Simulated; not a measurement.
# C2H10AlAsO: one molecule under many settings

How do the results and run time of C2H10AlAsO respond when the settings are drawn wide?

Program: an electronic-structure code, Gaussian basis. Level of theory: the settings change from run to run. These are calculated values, not measurements.

### Step 1. The relaxed structure

An earlier PBE0-D4 in a triple-zeta def2 set relaxation fixed the geometry.

SMILES `[CH3][Al-]([CH3])([OH])[AsH3+]`, 15 atoms, charge 0, spin multiplicity 1.

Atoms are counted from 1 here; the program's logs count them from 0.

Bond lengths: C1–Al2 1.964 Å, C1–H6 1.096 Å, C1–H7 1.095 Å, C1–H8 1.095 Å, Al2–C3 1.958 Å, Al2–O4 1.726 Å, Al2–As5 2.751 Å, C3–H9 1.094 Å, C3–H10 1.096 Å, C3–H11 1.095 Å, O4–H12 0.955 Å, As5–H13 1.509 Å, As5–H14 1.511 Å, As5–H15 1.513 Å. Angles: Al2–C1–H6 110.7°, Al2–C1–H7 111.9°, Al2–C1–H8 113.0°, H6–C1–H7 106.6°, H6–C1–H8 106.8°, H7–C1–H8 107.5°, C1–Al2–C3 122.4°, C1–Al2–O4 118.9°, C1–Al2–As5 100.0°, C3–Al2–O4 114.8°, C3–Al2–As5 97.4°, O4–Al2–As5 92.0°, Al2–C3–H9 112.0°, Al2–C3–H10 110.5°, Al2–C3–H11 112.5°, H9–C3–H10 106.8°, H9–C3–H11 107.9°, H10–C3–H11 106.7° and more.

### Step 2. wB97M-V/cc-pVDZ

This run has high accuracy.

File in.yaml:

```yaml
crystal:
  periodic: [false, false, false]
  atoms:
    - {symbol: C, position_ang: [-1.725934, -0.241420, 1.110163]}
    - {symbol: Al, position_ang: [0.085421, -0.589929, 0.434367]}
    - {symbol: C, position_ang: [1.675260, 0.238348, 1.221036]}
    - {symbol: O, position_ang: [0.384673, -2.050031, -0.436056]}
    - {symbol: As, position_ang: [0.024120, 0.892319, -1.882021]}
    - {symbol: H, position_ang: [-1.902221, -0.786353, 2.044587]}
    - {symbol: H, position_ang: [-1.881632, 0.819364, 1.332658]}
    - {symbol: H, position_ang: [-2.510036, -0.549307, 0.411197]}
    - {symbol: H, position_ang: [2.564574, 0.088880, 0.601665]}
    - {symbol: H, position_ang: [1.893545, -0.202225, 2.200332]}
    - {symbol: H, position_ang: [1.552539, 1.314573, 1.380091]}
    - {symbol: H, position_ang: [-0.322968, -2.656997, -0.644928]}
    - {symbol: H, position_ang: [1.260669, 0.792500, -2.741808]}
    - {symbol: H, position_ang: [-0.955216, 0.494436, -2.961345]}
    - {symbol: H, position_ang: [-0.164593, 2.384943, -2.040639]}
basis:
  gaussian: {orbitals: cc-pVDZ}
hamiltonian: {xc: {name: wB97M-V}}
accuracy: high
```

Run with:

```
> dft run in.yaml --threads 4 --pin off --events-out ev --progress --plain --max-ram 11315MiB
```

The program printed (excerpt; [...] marks lines left out):

```text
Functional definition: wB97M-V
  name "wB97M-V"
  cite "Mardirossian & Head-Gordon, J. Chem. Phys. 144, 214110 (2016) doi:10.1063/1.4952647"
  cite "Becke, J. Chem. Phys. 107, 8554 (1997) doi:10.1063/1.475007"
  cite "Vydrov & Van Voorhis, J. Chem. Phys. 133, 244103 (2010) doi:10.1063/1.3521275"
  # Of w^i u^j: cxij and so on, Table III.
[...]
  gx(w, u) = 1 - cx + cx01*u + cx10*w
  gss(w, u) = css00 + css04*u^4 + css10*w + css20*w^2 + css43*w^4*u^3
  gos(w, u) = cos00 + cos10*w + (cos20 + cos21*u)*w^2 + (cos60 + cos61*u)*w^6
[...]
      + integral(e_c_pw_mod_opposite_spin*gos(b97_w_opposite, b97_u_opposite)) + vv10(b, c)
3250 factors; integrals over basis functions are off by at most 4.7e-9 eV
569 factors; integrals over basis functions are off by at most 2.5e-9 eV
[...]
mean field -71716.95654009 eV, -2635.5495413493 hartree, gradient 7.8e-8 eV, S^2 0.000000; 0 other end points of the search recorded, 0 dependent functions left out
reference -71716.95654641 eV, -2635.5495415815 hartree; 38, 38 occupied and 99, 99 virtual orbitals, 3250 factors
Total energy: -71716.95654641 eV, -2635.5495415815 hartree
```

Run time: 54 s. Hardware: 4 threads of Arm Neoverse V2, shared host; peak memory 1.3 GiB.

### Step 3. revPBE/aug-pcseg-2

Set apart from the defaults: a grid of angular degree 47.

in.yaml: that of step 2 with these lines changed.

```diff
@@ -19,4 +19,4 @@
 basis:
-  gaussian: {orbitals: cc-pVDZ}
-hamiltonian: {xc: {name: wB97M-V}}
-accuracy: high
+  gaussian: {orbitals: aug-pcseg-2, final_grid: {core_spheres: 20, valence_spheres: 16, degree: 47}}
+hamiltonian: {xc: {name: revPBE}}
+output: {forces: true}
```

Launched as before.

The program printed (excerpt; [...] marks lines left out):

```text
Functional definition: revPBE
  name "revPBE"
  cite "Zhang & Yang, Phys. Rev. Lett. 80, 890 (1998) doi:10.1103/PhysRevLett.80.890"
  cite "Perdew, Burke & Ernzerhof, Phys. Rev. Lett. 77, 3865 (1996) doi:10.1103/PhysRevLett.77.3865"
[...]
1969 factors; their error is unknown
[...]
mean field -71720.14545536 eV, -2635.6667318240 hartree, gradient 2.4e-5 eV, S^2 0.000000; 0 other end points of the search recorded, 0 dependent functions left out
[...]
reference -71720.14557462 eV, -2635.6667362066 hartree; 38, 38 occupied and 439, 439 virtual orbitals, 1969 factors
Total energy: -71720.14557462 eV, -2635.6667362066 hartree
Atom 0 at    -1.725934    -0.241420     1.110163 Å, force    -0.030757     0.011886     0.016855 eV/Å
Atom 1 at     0.085421    -0.589929     0.434367 Å, force    -0.084134     0.269264     0.178955 eV/Å
[...]
Atom 5 at    -1.902221    -0.786353     2.044587 Å, force    -0.051825    -0.117040     0.209232 eV/Å
Atom 6 at    -1.881632     0.819364     1.332658 Å, force    -0.057007     0.224856     0.060083 eV/Å
Atom 7 at    -2.510036    -0.549307     0.411197 Å, force    -0.185901    -0.064410    -0.134067 eV/Å
Atom 8 at     2.564574     0.088880     0.601665 Å, force     0.211624    -0.020616    -0.112707 eV/Å
Atom 9 at     1.893545    -0.202225     2.200332 Å, force     0.059401    -0.090964     0.219486 eV/Å
Atom 10 at     1.552539     1.314573     1.380091 Å, force    -0.008190     0.228364     0.045270 eV/Å
Atom 11 at    -0.322968    -2.656997    -0.644928 Å, force    -0.334246    -0.316614    -0.121089 eV/Å
Atom 12 at     1.260669     0.792500    -2.741808 Å, force     0.207411     0.001160    -0.184612 eV/Å
Atom 13 at    -0.955216     0.494436    -2.961345 Å, force    -0.162225    -0.051865    -0.218358 eV/Å
Atom 14 at    -0.164593     2.384943    -2.040639 Å, force    -0.029344     0.283446    -0.069710 eV/Å
Dipole moment:    -0.238701     0.326219    -0.442660 e Å
```

Wall time 23 s (4 threads of Arm Neoverse V2, shared host); peak memory 1.2 GiB.

Largest force 0.554 eV/Å, dipole 2.88 D.

### Step 4. LC-wPBE/x2c-TZVPPall

This run has charge +1, multiplicity 2, a grid of angular degree 47.

in.yaml: that of step 3 with these lines changed.

```diff
@@ -19,4 +19,6 @@
 basis:
-  gaussian: {orbitals: aug-pcseg-2, final_grid: {core_spheres: 20, valence_spheres: 16, degree: 47}}
-hamiltonian: {xc: {name: revPBE}}
+  gaussian: {orbitals: x2c-TZVPPall, final_grid: {core_spheres: 20, valence_spheres: 16, degree: 47}}
+total_charge: 1
+magnetization: {spin_polarized: true, initial_magnetization: 1}
+hamiltonian: {xc: {name: LC-wPBE}}
 output: {forces: true}
```

Launched as before.

The program printed (excerpt; [...] marks lines left out):

```text
Functional definition: LC-wPBE
  name "LC-wPBE"
  cite "Vydrov & Scuseria, J. Chem. Phys. 125, 234109 (2006) doi:10.1063/1.2409292"
  cite "Heyd & Scuseria, J. Chem. Phys. 120, 7274 (2004) doi:10.1063/1.1668634"
  cite "Ernzerhof & Perdew, J. Chem. Phys. 109, 3313 (1998) doi:10.1063/1.476928"
  cite "Perdew, Burke & Ernzerhof, Phys. Rev. Lett. 77, 3865 (1996) doi:10.1103/PhysRevLett.77.3865"
  parent pbe
[...]
1755 factors; their error is unknown
574 factors; integrals over basis functions are off by at most 2.4e-5 eV
[...]
mean field -72397.09513838 eV, -2660.5441738220 hartree, gradient 1.7e-5 eV, S^2 0.772306; 2 other end points of the search recorded, 0 dependent functions left out
[...]
reference -72397.09513839 eV, -2660.5441738223 hartree; 38, 37 occupied and 285, 286 virtual orbitals, 1755 factors
Total energy: -72397.09513839 eV, -2660.5441738223 hartree
Relativity: scalar
[...]
Atom 5 at    -1.902221    -0.786353     2.044587 Å, force     0.506216    -0.122587    -0.106272 eV/Å
Atom 6 at    -1.881632     0.819364     1.332658 Å, force     0.506556    -0.027277    -0.167518 eV/Å
Atom 7 at    -2.510036    -0.549307     0.411197 Å, force     0.708810    -0.238719    -0.545338 eV/Å
Atom 8 at     2.564574     0.088880     0.601665 Å, force    -0.567642    -0.443584    -0.599503 eV/Å
Atom 9 at     1.893545    -0.202225     2.200332 Å, force    -0.440400    -0.241210    -0.128068 eV/Å
Atom 10 at     1.552539     1.314573     1.380091 Å, force    -0.435295    -0.168435    -0.188252 eV/Å
Atom 11 at    -0.322968    -2.656997    -0.644928 Å, force     0.160836    -0.369613    -0.117881 eV/Å
Atom 12 at     1.260669     0.792500    -2.741808 Å, force    -0.221824    -0.068458     0.310910 eV/Å
Atom 13 at    -0.955216     0.494436    -2.961345 Å, force     0.172106    -0.032533     0.381685 eV/Å
Atom 14 at    -0.164593     2.384943    -2.040639 Å, force     0.031292    -0.358247     0.213108 eV/Å
Dipole moment:    -0.320052     0.174488     0.722998 e Å
```

Wall time 53 s (4 threads of Arm Neoverse V2, shared host); peak memory 1.9 GiB.

Largest force 3.072 eV/Å, ⟨S²⟩ 0.772.

### Step 5. SVWN5/aug-pcseg-2

Options: a point charge of 1.00 e beside it, the search for lower states set to off.

in.yaml: that of step 4 with these lines changed.

```diff
@@ -19,6 +19,4 @@
 basis:
-  gaussian: {orbitals: x2c-TZVPPall, final_grid: {core_spheres: 20, valence_spheres: 16, degree: 47}}
-total_charge: 1
-magnetization: {spin_polarized: true, initial_magnetization: 1}
-hamiltonian: {xc: {name: LC-wPBE}}
-output: {forces: true}
+  gaussian: {orbitals: aug-pcseg-2, point_charges: [{charge: 1.00, position_ang: [5.656, 0.055, -0.275]}]}
+hamiltonian: {xc: {name: SVWN5}}
+scf: {lower_state_search: off}
```

Same command.

The program printed (excerpt; [...] marks lines left out):

```text
Functional definition: SVWN5
  name "SVWN5"
  cite "Dirac, Proc. Camb. Phil. Soc. 26, 376 (1930) doi:10.1017/S0305004100016108"
  cite "Slater, Phys. Rev. 81, 385 (1951) doi:10.1103/PhysRev.81.385"
  cite "Vosko, Wilk & Nusair, Can. J. Phys. 58, 1200 (1980) doi:10.1139/p80-159"
[...]
1969 factors; their error is unknown
[...]
mean field -71574.41578107 eV, -2630.3112650728 hartree, gradient 4.5e-6 eV, S^2 0.000000; 0 other end points of the search recorded, 0 dependent functions left out
reference -71574.41591830 eV, -2630.3112701160 hartree; 38, 38 occupied and 439, 439 virtual orbitals, 1969 factors
Total energy: -71574.41591830 eV, -2630.3112701160 hartree
Checks for a lower state left out: stability, starts, cluster_reference, orbital_swaps, neighbouring_geometries, increment
```

It took 7 s on 4 threads of Arm Neoverse V2, shared host; peak memory 1.2 GiB.

### Step 6. BHLYP/cc-pVDZ

Options: coordinates scaled by 1.05, D3(BJ) dispersion.

File in.yaml:

```yaml
crystal:
  periodic: [false, false, false]
  atoms:
    - {symbol: C, position_ang: [-1.812231, -0.253491, 1.165671]}
    - {symbol: Al, position_ang: [0.089692, -0.619425, 0.456086]}
    - {symbol: C, position_ang: [1.759023, 0.250265, 1.282087]}
    - {symbol: O, position_ang: [0.403907, -2.152533, -0.457859]}
    - {symbol: As, position_ang: [0.025326, 0.936935, -1.976122]}
    - {symbol: H, position_ang: [-1.997332, -0.825670, 2.146816]}
    - {symbol: H, position_ang: [-1.975714, 0.860332, 1.399290]}
    - {symbol: H, position_ang: [-2.635538, -0.576772, 0.431757]}
    - {symbol: H, position_ang: [2.692802, 0.093324, 0.631748]}
    - {symbol: H, position_ang: [1.988222, -0.212337, 2.310349]}
    - {symbol: H, position_ang: [1.630166, 1.380302, 1.449095]}
    - {symbol: H, position_ang: [-0.339116, -2.789847, -0.677174]}
    - {symbol: H, position_ang: [1.323703, 0.832125, -2.878898]}
    - {symbol: H, position_ang: [-1.002977, 0.519157, -3.109412]}
    - {symbol: H, position_ang: [-0.172823, 2.504190, -2.142671]}
basis:
  gaussian: {orbitals: cc-pVDZ}
hamiltonian: {xc: {name: BHLYP}, dispersion: d3bj}
output: {forces: true}
```

Same command.

The program printed (excerpt; [...] marks lines left out):

```text
Functional definition: BHLYP
  name "BHLYP"
  cite "Becke, J. Chem. Phys. 98, 1372 (1993) doi:10.1063/1.464304"
  cite "Becke, Phys. Rev. A 38, 3098 (1988) doi:10.1103/PhysRevA.38.3098"
  cite "Lee, Yang & Parr, Phys. Rev. B 37, 785 (1988) doi:10.1103/PhysRevB.37.785"
[...]
1331 factors; integrals over basis functions are off by at most 1.3e-3 eV
[...]
mean field -71719.65782391 eV, -2635.6488116984 hartree, gradient 7.6e-5 eV, S^2 0.000000; 0 other end points of the search recorded, 0 dependent functions left out
[...]
reference -71719.65803259 eV, -2635.6488193676 hartree; 38, 38 occupied and 99, 99 virtual orbitals, 1331 factors
Total energy: -71720.10078091 eV, -2635.6650900680 hartree
Atom 0 at    -1.812231    -0.253491     1.165671 Å, force    -0.476974     0.123314     0.168476 eV/Å
[...]
Atom 5 at    -1.997332    -0.825670     2.146816 Å, force     0.274160     0.779746    -1.353788 eV/Å
Atom 6 at    -1.975714     0.860332     1.399290 Å, force     0.228309    -1.536186    -0.328314 eV/Å
Atom 7 at    -2.635538    -0.576772     0.431757 Å, force     1.136197     0.448844     1.011522 eV/Å
Atom 8 at     2.692802     0.093324     0.631748 Å, force    -1.307750     0.221005     0.897608 eV/Å
Atom 9 at     1.988222    -0.212337     2.310349 Å, force    -0.338843     0.626100    -1.426126 eV/Å
Atom 10 at     1.630166     1.380302     1.449095 Å, force     0.175488    -1.560957    -0.236875 eV/Å
Atom 11 at    -0.339116    -2.789847    -0.677174 Å, force     1.675600     1.599616     0.584081 eV/Å
Atom 12 at     1.323703     0.832125    -2.878898 Å, force    -1.086973     0.098074     0.728803 eV/Å
Atom 13 at    -1.002977     0.519157    -3.109412 Å, force     0.856197     0.355877     0.917613 eV/Å
Atom 14 at    -0.172823     2.504190    -2.142671 Å, force     0.163845    -1.290711     0.124247 eV/Å
Dipole moment:    -0.280045     0.354551    -0.449779 e Å
```

It took 3.4 s on 4 threads of Arm Neoverse V2, shared host; peak memory 0.38 GiB.

Largest force 2.389 eV/Å, dipole 3.06 D.

(Part 1 of 2 ends here.)
